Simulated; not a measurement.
# CuH4NO: one molecule under many settings

How do the results and run time of CuH4NO respond when the settings are drawn wide?

The runs use an electronic-structure code, Gaussian basis; the settings change from run to run.

## 1. The molecule

The geometry comes from an earlier relaxation with PBE0-D4 in a triple-zeta def2 set; it is a stationary point, not always the lowest conformer.

SMILES `[NH3+][Cu-][OH]`, 7 atoms, charge 0, spin multiplicity 1.

Atoms are counted from 1 here; the program's logs count them from 0.

Bond lengths: N1–Cu2 1.923 Å, N1–H4 1.015 Å, N1–H5 1.016 Å, N1–H6 1.015 Å, Cu2–O3 1.781 Å, O3–H7 0.959 Å. Angles: Cu2–N1–H4 111.5°, Cu2–N1–H5 110.9°, Cu2–N1–H6 111.6°, H4–N1–H5 107.5°, H4–N1–H6 107.6°, H5–N1–H6 107.5°, N1–Cu2–O3 175.8°, Cu2–O3–H7 111.4°.

Geometry (Å):

```mol
CuH4NO
  3D, bonds by distance, orders not assigned

  7  6  0  0  0  0  0  0  0  0999 V2000
   -1.0476    0.6233   -0.2007 N   0  0
    0.6436   -0.2612    0.0323 Cu  0  0
    2.2626   -0.9918    0.1660 O   0  0
   -1.7961   -0.0424   -0.3650 H   0  0
   -1.0206    1.2539   -0.9962 H   0  0
   -1.2983    1.1723    0.6155 H   0  0
    2.2563   -1.7541    0.7481 H   0  0
  1  2  8  0
  2  3  8  0
  1  4  8  0
  1  5  8  0
  1  6  8  0
  3  7  8  0
M  END
```

## 2. B3LYP5/pcseg-2

The input, in.yaml:

```yaml
crystal:
  periodic: [false, false, false]
  atoms:
    - {symbol: N, position_ang: [-1.047579, 0.623265, -0.200689]}
    - {symbol: Cu, position_ang: [0.643645, -0.261160, 0.032270]}
    - {symbol: O, position_ang: [2.262573, -0.991833, 0.166044]}
    - {symbol: H, position_ang: [-1.796063, -0.042421, -0.364973]}
    - {symbol: H, position_ang: [-1.020579, 1.253924, -0.996215]}
    - {symbol: H, position_ang: [-1.298276, 1.172335, 0.615485]}
    - {symbol: H, position_ang: [2.256290, -1.754100, 0.748077]}
basis:
  gaussian: {orbitals: pcseg-2}
hamiltonian: {xc: {name: B3LYP5}}
```

Run with:

```sh
$ dft run in.yaml --threads 4 --pin off --events-out ev --progress --plain --max-ram 10444MiB
```

Standard output:

```text
Functional definition: B3LYP5
  name "B3LYP5"
  cite "Stephens, Devlin, Chabalowski & Frisch, J. Phys. Chem. 98, 11623 (1994) doi:10.1021/j100096a001"
  cite "Becke, Phys. Rev. A 38, 3098 (1988) doi:10.1103/PhysRevA.38.3098"
  cite "Lee, Yang & Parr, Phys. Rev. B 37, 785 (1988) doi:10.1103/PhysRevB.37.785"
  cite "Vosko, Wilk & Nusair, Can. J. Phys. 58, 1200 (1980) doi:10.1139/p80-159"
  parameter a0 = 0.2
  parameter ax = 0.72
  parameter ac = 0.81
  exchange = (1 - a0 - ax)*slater_x + ax*b88_x + a0*exact_x
  correlation = (1 - ac)*vwn5_c + ac*lyp_c
997 factors; their error is unknown
mean field evaluation 1: about -48229.1788 eV, gradient 9.4e1 eV
mean field evaluation 2: about -47981.0735 eV, gradient 4.0e2 eV
mean field evaluation 4: about -48242.6039 eV, gradient 3.0e1 eV
mean field evaluation 8: about -48243.5831 eV, gradient 1.4e-1 eV
mean field evaluation 16: about -48243.7695 eV, gradient 2.7e-4 eV
mean field -48243.76946323 eV, -1772.9258269724 hartree, gradient 3.6e-5 eV, S^2 0.000000; 0 other end points of the search recorded, 0 dependent functions left out
reference -48243.76969764 eV, -1772.9258355868 hartree; 24, 24 occupied and 148, 148 virtual orbitals, 997 factors
Total energy: -48243.76969764 eV, -1772.9258355868 hartree
```

It took 1.5 s on 4 threads of Arm Neoverse V1, shared host; peak memory 0.35 GiB.

## 3. r2SCAN/6-31G*

This run has atoms shaken by 0.15 Å, finite nuclei, D3(BJ) dispersion.

The input, in.yaml:

```yaml
crystal:
  periodic: [false, false, false]
  atoms:
    - {symbol: N, position_ang: [-1.225641, 0.395975, -0.039186]}
    - {symbol: Cu, position_ang: [0.509111, -0.230136, 0.140649]}
    - {symbol: O, position_ang: [2.419166, -0.999200, 0.022177]}
    - {symbol: H, position_ang: [-1.584390, -0.182104, -0.298582]}
    - {symbol: H, position_ang: [-0.871023, 1.326707, -0.759591]}
    - {symbol: H, position_ang: [-1.293573, 1.082883, 0.489580]}
    - {symbol: H, position_ang: [2.419117, -1.647895, 0.637268]}
basis:
  gaussian: {orbitals: "6-31G*", nuclear_model: gaussian}
hamiltonian: {xc: {name: r2SCAN}, dispersion: d3bj}
output: {forces: true}
```

The command is unchanged.

Standard output:

```text
Warning: the engine holds no damping parameters fitted to this dispersion correction and functional, so the run takes those fitted to r2scan beside the three-body term, which d3bj leaves out (hamiltonian.dispersion, under Limitations)
Functional definition: r2SCAN
  name "r2SCAN"
  cite "Furness, Kaplan, Ning, Perdew & Sun, J. Phys. Chem. Lett. 11, 8208 (2020) doi:10.1021/acs.jpclett.0c02405"
  cite "Furness, Kaplan, Ning, Perdew & Sun, J. Phys. Chem. Lett. 11, 9248 (2020) doi:10.1021/acs.jpclett.0c03077"
  parent r2scan
  parameter k0 = 0.174
  parameter k1 = 0.065
  parameter a1 = 4.9479
  exchange = r2scan_x(k0 = k0, k1 = k1, a1 = a1)
  correlation = r2scan_c
865 factors; their error is unknown
mean field evaluation 1: about -48209.8664 eV, gradient 9.4e1 eV
mean field evaluation 2: about -47836.0226 eV, gradient 4.6e2 eV
mean field evaluation 4: about -48220.3106 eV, gradient 6.1e1 eV
mean field evaluation 8: about -48225.8346 eV, gradient 6.9e-1 eV
mean field evaluation 16: about -48225.8149 eV, gradient 2.1e-4 eV
mean field -48225.81494484 eV, -1772.2660105914 hartree, gradient 1.4e-5 eV, S^2 0.000000; 0 other end points of the search recorded, 0 dependent functions left out
the calculation of the forces begins
reference -48225.81495994 eV, -1772.2660111463 hartree; 24, 24 occupied and 50, 50 virtual orbitals, 865 factors
Total energy: -48225.83914860 eV, -1772.2669000633 hartree
Atom 0 at    -1.225641     0.395975    -0.039186 Å, force    23.844025    24.657348     4.293360 eV/Å
Atom 1 at     0.509111    -0.230136     0.140649 Å, force     3.217815    -1.345680    -0.296198 eV/Å
Atom 2 at     2.419166    -0.999200     0.022177 Å, force    -3.462571     5.008588    -3.191904 eV/Å
Atom 3 at    -1.584390    -0.182104    -0.298582 Å, force   -19.423111   -27.290269   -12.627207 eV/Å
Atom 4 at    -0.871023     1.326707    -0.759591 Å, force    -0.929926    -3.645188    -0.063738 eV/Å
Atom 5 at    -1.293573     1.082883     0.489580 Å, force    -3.315189     6.246092     8.433791 eV/Å
Atom 6 at     2.419117    -1.647895     0.637268 Å, force     0.068957    -3.630891     3.451896 eV/Å
Dipole moment:    -1.286123     0.473812     0.090068 e Å
```

Wall time 1.4 s (4 threads of Arm Neoverse V1, shared host); peak memory 0.35 GiB.

Largest force 35.798 eV/Å, dipole 6.60 D.

## 4. rPW86-PBE/aug-cc-pVDZ

Set apart from the defaults: multiplicity 3, the search for lower states set to off.

The input, in.yaml:

```yaml
crystal:
  periodic: [false, false, false]
  atoms:
    - {symbol: N, position_ang: [-1.047579, 0.623265, -0.200689]}
    - {symbol: Cu, position_ang: [0.643645, -0.261160, 0.032270]}
    - {symbol: O, position_ang: [2.262573, -0.991833, 0.166044]}
    - {symbol: H, position_ang: [-1.796063, -0.042421, -0.364973]}
    - {symbol: H, position_ang: [-1.020579, 1.253924, -0.996215]}
    - {symbol: H, position_ang: [-1.298276, 1.172335, 0.615485]}
    - {symbol: H, position_ang: [2.256290, -1.754100, 0.748077]}
basis:
  gaussian: {orbitals: aug-cc-pVDZ}
magnetization: {spin_polarized: true, initial_magnetization: 2}
hamiltonian: {xc: {name: rPW86-PBE}}
scf: {lower_state_search: off}
output: {forces: true}
```

Same command.

Standard output:

```text
Functional definition: rPW86-PBE
  name "rPW86-PBE"
  cite "Murray, Lee & Langreth, J. Chem. Theory Comput. 5, 2754 (2009) doi:10.1021/ct900365q"
  cite "Perdew, Burke & Ernzerhof, Phys. Rev. Lett. 77, 3865 (1996) doi:10.1103/PhysRevLett.77.3865"
  parent pbe
  exchange = rpw86_x
  correlation = pbe_c
these checks for a lower state are left out or cut short: stability, starts, cluster_reference, orbital_swaps, neighbouring_geometries, increment
1245 factors; their error is unknown
mean field evaluation 1: about -48252.9810 eV, gradient 6.9e1 eV
mean field evaluation 2: about -48095.4096 eV, gradient 1.7e2 eV
mean field evaluation 4: about -48266.9499 eV, gradient 4.0e1 eV
mean field evaluation 8: about -48271.1452 eV, gradient 4.0e0 eV
mean field evaluation 16: about -48271.2013 eV, gradient 2.7e-1 eV
mean field evaluation 32: about -48271.1807 eV, gradient 9.4e-5 eV
mean field -48271.18070549 eV, -1773.9331715454 hartree, gradient 2.2e-6 eV, S^2 2.002441; 0 other end points of the search recorded, 0 dependent functions left out
the calculation of the forces begins
reference -48271.18083362 eV, -1773.9331762540 hartree; 25, 23 occupied and 116, 118 virtual orbitals, 1245 factors
Total energy: -48271.18083362 eV, -1773.9331762540 hartree
Atom 0 at    -1.047579     0.623265    -0.200689 Å, force     0.072801     0.052950    -0.149521 eV/Å
Atom 1 at     0.643645    -0.261160     0.032270 Å, force     0.202405    -0.245716     0.153485 eV/Å
Atom 2 at     2.262573    -0.991833     0.166044 Å, force     0.850441     0.729624    -0.778986 eV/Å
Atom 3 at    -1.796063    -0.042421    -0.364973 Å, force    -0.768522    -0.586987    -0.115064 eV/Å
Atom 4 at    -1.020579     1.253924    -0.996215 Å, force    -0.112373     0.669937    -0.751181 eV/Å
Atom 5 at    -1.298276     1.172335     0.615485 Å, force    -0.330188     0.536076     0.782975 eV/Å
Atom 6 at     2.256290    -1.754100     0.748077 Å, force     0.085436    -1.155885     0.858293 eV/Å
Dipole moment:    -0.180737     0.026336     0.028300 e Å
Checks for a lower state left out: stability, starts, cluster_reference, orbital_swaps, neighbouring_geometries, increment
```

Wall time 6 s (4 threads of Arm Neoverse V1, shared host); peak memory 0.35 GiB.

Largest force 1.442 eV/Å, dipole 0.89 D, ⟨S²⟩ 2.002.

## 5. B3LYP/aug-pcseg-2

This run has charge +1, multiplicity 2, D3(BJ) dispersion, relativity set to scalar.

in.yaml, as its differences from that of step 4:

```diff
@@ -11,6 +11,6 @@
 basis:
-  gaussian: {orbitals: aug-cc-pVDZ}
-magnetization: {spin_polarized: true, initial_magnetization: 2}
-hamiltonian: {xc: {name: rPW86-PBE}}
-scf: {lower_state_search: off}
+  gaussian: {orbitals: aug-pcseg-2}
+total_charge: 1
+magnetization: {spin_polarized: true, initial_magnetization: 1}
+hamiltonian: {xc: {name: B3LYP}, dispersion: d3bj, pseudopotentials: {relativity: scalar}}
 output: {forces: true}
```

The command is unchanged.

Standard output:

```text
Functional definition: B3LYP
  name "B3LYP"
  cite "Stephens, Devlin, Chabalowski & Frisch, J. Phys. Chem. 98, 11623 (1994) doi:10.1021/j100096a001"
  cite "Becke, Phys. Rev. A 38, 3098 (1988) doi:10.1103/PhysRevA.38.3098"
  cite "Lee, Yang & Parr, Phys. Rev. B 37, 785 (1988) doi:10.1103/PhysRevB.37.785"
  cite "Vosko, Wilk & Nusair, Can. J. Phys. 58, 1200 (1980) doi:10.1139/p80-159"
  parameter a0 = 0.2
  parameter ax = 0.72
  parameter ac = 0.81
  exchange = (1 - a0 - ax)*slater_x + ax*b88_x + a0*exact_x
  correlation = (1 - ac)*vwn_rpa_c + ac*lyp_c
1210 factors; their error is unknown
mean field evaluation 1: about -48531.7804 eV, gradient 1.0e2 eV
mean field evaluation 2: about -47610.6482 eV, gradient 4.0e2 eV
mean field evaluation 4: about -48551.4645 eV, gradient 4.3e1 eV
mean field evaluation 8: about -48556.7877 eV, gradient 4.2e0 eV
mean field evaluation 16: about -48557.0134 eV, gradient 4.5e-3 eV
mean field evaluation 32: about -48557.0134 eV, gradient 5.3e-5 eV
mean field evaluation 64: about -48556.6487 eV, gradient 3.3e0 eV
mean field -48557.01336655 eV, -1784.4373280948 hartree, gradient 1.4e-6 eV, S^2 0.757203; 6 other end points of the search recorded, 0 dependent functions left out
the calculation of the forces begins
reference -48557.01360607 eV, -1784.4373368970 hartree; 24, 23 occupied and 241, 242 virtual orbitals, 1210 factors
Total energy: -48557.17723231 eV, -1784.4433500505 hartree
Relativity: scalar
Atom 0 at    -1.047579     0.623265    -0.200689 Å, force     0.252101    -0.140104    -0.040252 eV/Å
Atom 1 at     0.643645    -0.261160     0.032270 Å, force     0.777495    -0.182575    -0.043258 eV/Å
Atom 2 at     2.262573    -0.991833     0.166044 Å, force    -0.966043     0.779508    -0.344025 eV/Å
Atom 3 at    -1.796063    -0.042421    -0.364973 Å, force    -0.173546    -0.027036     0.003822 eV/Å
Atom 4 at    -1.020579     1.253924    -0.996215 Å, force    -0.071381     0.112931    -0.076315 eV/Å
Atom 5 at    -1.298276     1.172335     0.615485 Å, force    -0.112694     0.089903     0.094529 eV/Å
Atom 6 at     2.256290    -1.754100     0.748077 Å, force     0.294068    -0.632627     0.405499 eV/Å
Dipole moment:    -0.902959     0.209222     0.075638 e Å
```

It took 35 s on 4 threads of Arm Neoverse V1, shared host; peak memory 1.2 GiB.

Largest force 1.288 eV/Å, ⟨S²⟩ 0.757.

## 6. wB97X/def2-mTZVP

This run has charge -1, multiplicity 2, atoms shaken by 0.03 Å, the search for lower states set to off.

The input, in.yaml:

```yaml
crystal:
  periodic: [false, false, false]
  atoms:
    - {symbol: N, position_ang: [-1.039327, 0.617242, -0.183413]}
    - {symbol: Cu, position_ang: [0.695566, -0.248141, 0.034371]}
    - {symbol: O, position_ang: [2.297076, -1.017150, 0.180575]}
    - {symbol: H, position_ang: [-1.739085, -0.027620, -0.373512]}
    - {symbol: H, position_ang: [-1.037276, 1.181551, -1.027779]}
    - {symbol: H, position_ang: [-1.259126, 1.186429, 0.614085]}
    - {symbol: H, position_ang: [2.217844, -1.746233, 0.777568]}
basis:
  gaussian: {orbitals: def2-mTZVP}
total_charge: -1
magnetization: {spin_polarized: true, initial_magnetization: 1}
hamiltonian: {xc: {name: wB97X}}
scf: {lower_state_search: off}
output: {forces: true}
```

The command is unchanged.

Standard output:

```text
Functional definition: wB97X
  name "wB97X"
  cite "Chai & Head-Gordon, J. Chem. Phys. 128, 084106 (2008) doi:10.1063/1.2834918"
  cite "Becke, J. Chem. Phys. 107, 8554 (1997) doi:10.1063/1.475007"
  parameter omega = 0.3/bohr
  parameter cx = 0.157706
  parameter cx1 = 0.726479
  parameter cx2 = 1.04760
  parameter cx3 = -5.70635
  parameter cx4 = 13.2794
  parameter css1 = -4.33879
  parameter css2 = 18.2308
  parameter css3 = -31.7430
  parameter css4 = 17.2901
  parameter cos1 = 2.37031
  parameter cos2 = -11.3995
  parameter cos3 = 6.58405
  parameter cos4 = -3.78132
  # The coefficients of nought are those of the uniform gas.
  exchange = spin_sum(e_x_unif_sr(omega)*poly(b97_u_x, 1 - cx, cx1, cx2, cx3, cx4)) + cx*exact_x_sr(omega)
      + exact_x_lr(omega)
  correlation = spin_sum(e_c_pw_same_spin*poly(b97_u_same, 1, css1, css2, css3, css4))
      + integral(e_c_pw_opposite_spin*poly(b97_u_opposite, 1, cos1, cos2, cos3, cos4))
these checks for a lower state are left out or cut short: stability, starts, cluster_reference, orbital_swaps, neighbouring_geometries, increment
878 factors; integrals over basis functions are off by at most 1.0e-3 eV
226 factors; integrals over basis functions are off by at most 1.3e-5 eV
mean field evaluation 1: about -48239.1163 eV, gradient 4.8e1 eV
mean field evaluation 2: about -48231.4760 eV, gradient 8.8e1 eV
mean field evaluation 4: about -48244.1695 eV, gradient 2.6e0 eV
mean field evaluation 8: about -48244.2529 eV, gradient 2.2e-1 eV
mean field evaluation 16: about -48244.2573 eV, gradient 1.7e-3 eV
mean field -48244.25729627 eV, -1772.9437545059 hartree, gradient 4.0e-6 eV, S^2 0.758143; 0 other end points of the search recorded, 0 dependent functions left out
the calculation of the forces begins
reference -48244.25728236 eV, -1772.9437539945 hartree; 25, 24 occupied and 63, 64 virtual orbitals, 878 factors
Total energy: -48244.25728236 eV, -1772.9437539945 hartree
Atom 0 at    -1.039327     0.617242    -0.183413 Å, force     2.564600     0.553547    -0.378316 eV/Å
Atom 1 at     0.695566    -0.248141     0.034371 Å, force    -0.639712     0.264009    -0.087270 eV/Å
Atom 2 at     2.297076    -1.017150     0.180575 Å, force     0.912133     0.337899    -0.501349 eV/Å
Atom 3 at    -1.739085    -0.027620    -0.373512 Å, force    -2.341778    -2.062713    -0.009150 eV/Å
Atom 4 at    -1.037276     1.181551    -1.027779 Å, force     0.144565     0.928809    -0.524144 eV/Å
Atom 5 at    -1.259126     1.186429     0.614085 Å, force    -0.628646     0.758541     0.881227 eV/Å
Atom 6 at     2.217844    -1.746233     0.777568 Å, force    -0.011163    -0.780092     0.619001 eV/Å
Dipole moment:    -0.396537    -0.023737     0.143623 e Å
Checks for a lower state left out: stability, starts, cluster_reference, orbital_swaps, neighbouring_geometries, increment
```

It took 3.5 s on 4 threads of Arm Neoverse V1, shared host; peak memory 0.35 GiB.

Largest force 3.121 eV/Å, ⟨S²⟩ 0.758.

## 7. CCSDT/6-31G

Options: unrestricted orbitals, atoms shaken by 0.08 Å, correlated electrons set to outside_noble_gas.

The input, in.yaml:

```yaml
crystal:
  periodic: [false, false, false]
  atoms:
    - {symbol: N, position_ang: [-1.018606, 0.596429, -0.091506]}
    - {symbol: Cu, position_ang: [0.806994, -0.089078, 0.068292]}
    - {symbol: O, position_ang: [2.232440, -0.946009, 0.079617]}
    - {symbol: H, position_ang: [-1.660785, -0.042551, -0.277440]}
    - {symbol: H, position_ang: [-1.060264, 1.082372, -1.104644]}
    - {symbol: H, position_ang: [-1.255361, 1.190940, 0.649443]}
    - {symbol: H, position_ang: [2.271852, -1.749309, 0.828866]}
basis:
  gaussian: {orbitals: 6-31G}
magnetization: {spin_polarized: true, initial_magnetization: 0}
hamiltonian: {xc: {name: HF}}
correlation: {method: ccsdt, electrons: outside_noble_gas}
```

The command is unchanged.

Standard output:

```text
Functional definition: HF
  name "HF"
  cite "Fock, Z. Phys. 61, 126 (1930) doi:10.1007/BF01340294"
  parent pbe
  exchange = exact_x
  correlation = 0
1104 factors; integrals over basis functions are off by at most 2.5e-7 eV
mean field evaluation 1: about -48161.9248 eV, gradient 4.6e1 eV
mean field evaluation 2: about -48161.9752 eV, gradient 4.7e1 eV
mean field evaluation 4: about -48169.2997 eV, gradient 6.1e0 eV
mean field evaluation 8: about -48169.5678 eV, gradient 6.9e-1 eV
mean field evaluation 16: about -48169.5777 eV, gradient 1.0e-6 eV
mean field evaluation 32: about -48169.9240 eV, gradient 2.4e-6 eV
mean field evaluation 64: about -48165.4423 eV, gradient 4.1e0 eV
mean field evaluation 96: about -48169.8915 eV, gradient 2.6e-1 eV
mean field evaluation 128: about -48166.9404 eV, gradient 9.2e0 eV
mean field evaluation 160: about -48169.9240 eV, gradient 2.8e-3 eV
mean field evaluation 192: about -48167.2781 eV, gradient 1.5e-2 eV
mean field evaluation 224: about -48166.6659 eV, gradient 3.0e0 eV
mean field evaluation 256: about -48159.4085 eV, gradient 2.7e1 eV
mean field evaluation 288: about -48167.8934 eV, gradient 2.2e-1 eV
mean field evaluation 320: about -48167.8961 eV, gradient 4.4e-2 eV
mean field evaluation 352: about -48166.6951 eV, gradient 6.6e-4 eV
mean field -48169.92396019 eV, -1770.2120547900 hartree, gradient 2.4e-6 eV, S^2 0.614901; 9 other end points of the search recorded, 0 dependent functions left out
determinant -48169.92396019 eV, -1770.2120547900 hartree, with singles and doubles -48183.27198506 eV, -1770.7025856563 hartree
determinant -48167.89635905 eV, -1770.1375418224 hartree, with singles and doubles -48179.81149071 eV, -1770.5754148346 hartree
determinant -48167.89360036 eV, -1770.1374404424 hartree, with singles and doubles -48179.80799778 eV, -1770.5752864717 hartree
determinant -48167.27826177 eV, -1770.1148271661 hartree, with singles and doubles -48179.14827826 eV, -1770.5510422264 hartree
determinant -48167.11997053 eV, -1770.1090100705 hartree, with singles and doubles -48178.92954529 eV, -1770.5430039380 hartree
determinant -48169.57767156 eV, -1770.1993289175 hartree, with singles and doubles -48183.34875013 eV, -1770.7054067205 hartree
11 core orbitals not correlated: weight in the atoms' cores, before any rotation towards them, 1.000 or more for the frozen orbitals, at most 0.000 for the correlated occupied ones
reference -48169.92396019 eV, -1770.2120547900 hartree; 13, 13 occupied and 31, 31 virtual orbitals, 1104 factors
second order -12.69892564 eV of doubles, -0.00000000 eV of singles
cycle   1  -11.94079675 eV  change    7.6e-1 eV  update   1.7e-1
cycle   2  -12.77807255 eV  change   -8.4e-1 eV  update   8.8e-2
cycle   3  -13.34986529 eV  change   -5.7e-1 eV  update   7.3e-2
cycle   4  -13.52173526 eV  change   -1.7e-1 eV  update   5.0e-2
cycle   5  -13.63726897 eV  change   -1.2e-1 eV  update   3.6e-2
cycle   6  -13.70503095 eV  change   -6.8e-2 eV  update   2.3e-2
cycle   7  -13.76358098 eV  change   -5.9e-2 eV  update   1.3e-2
cycle   8  -13.79594151 eV  change   -3.2e-2 eV  update   8.4e-3
cycle   9  -13.80418790 eV  change   -8.2e-3 eV  update   4.7e-3
cycle  10  -13.81216676 eV  change   -8.0e-3 eV  update   2.9e-3
cycle  11  -13.81023853 eV  change    1.9e-3 eV  update   2.0e-3
cycle  12  -13.81034168 eV  change   -1.0e-4 eV  update   1.0e-3
cycle  13  -13.81120055 eV  change   -8.6e-4 eV  update   6.6e-4
cycle  14  -13.81171785 eV  change   -5.2e-4 eV  update   3.9e-4
cycle  15  -13.81174490 eV  change   -2.7e-5 eV  update   2.6e-4
cycle  16  -13.81205748 eV  change   -3.1e-4 eV  update   1.7e-4
cycle  17  -13.81209611 eV  change   -3.9e-5 eV  update   1.1e-4
cycle  18  -13.81204998 eV  change    4.6e-5 eV  update   7.3e-5
cycle  19  -13.81202536 eV  change    2.5e-5 eV  update   5.1e-5
cycle  20  -13.81199837 eV  change    2.7e-5 eV  update   3.6e-5
cycle  21  -13.81197320 eV  change    2.5e-5 eV  update   2.5e-5
cycle  22  -13.81195792 eV  change    1.5e-5 eV  update   1.8e-5
cycle  23  -13.81194825 eV  change    9.7e-6 eV  update   1.2e-5
cycle  24  -13.81194273 eV  change    5.5e-6 eV  update   8.3e-6
cycle  25  -13.81193578 eV  change    6.9e-6 eV  update   5.7e-6
cycle  26  -13.81192993 eV  change    5.9e-6 eV  update   3.9e-6
cycle  27  -13.81192453 eV  change    5.4e-6 eV  update   2.7e-6
cycle  28  -13.81192082 eV  change    3.7e-6 eV  update   1.9e-6
cycle  29  -13.81191877 eV  change    2.1e-6 eV  update   1.4e-6
cycle  30  -13.81191705 eV  change    1.7e-6 eV  update   8.8e-7
Total energy: -48183.73587724 eV, -1770.7196333794 hartree
```

Wall time 2.7 min (4 threads of Arm Neoverse V1, shared host); peak memory 2.2 GiB.

⟨S²⟩ 0.615, T1 0.078 (high: a single determinant is a poor start). The spin excess of 0.61 shows a contaminated determinant.

(Part 1 of 2 ends here.)
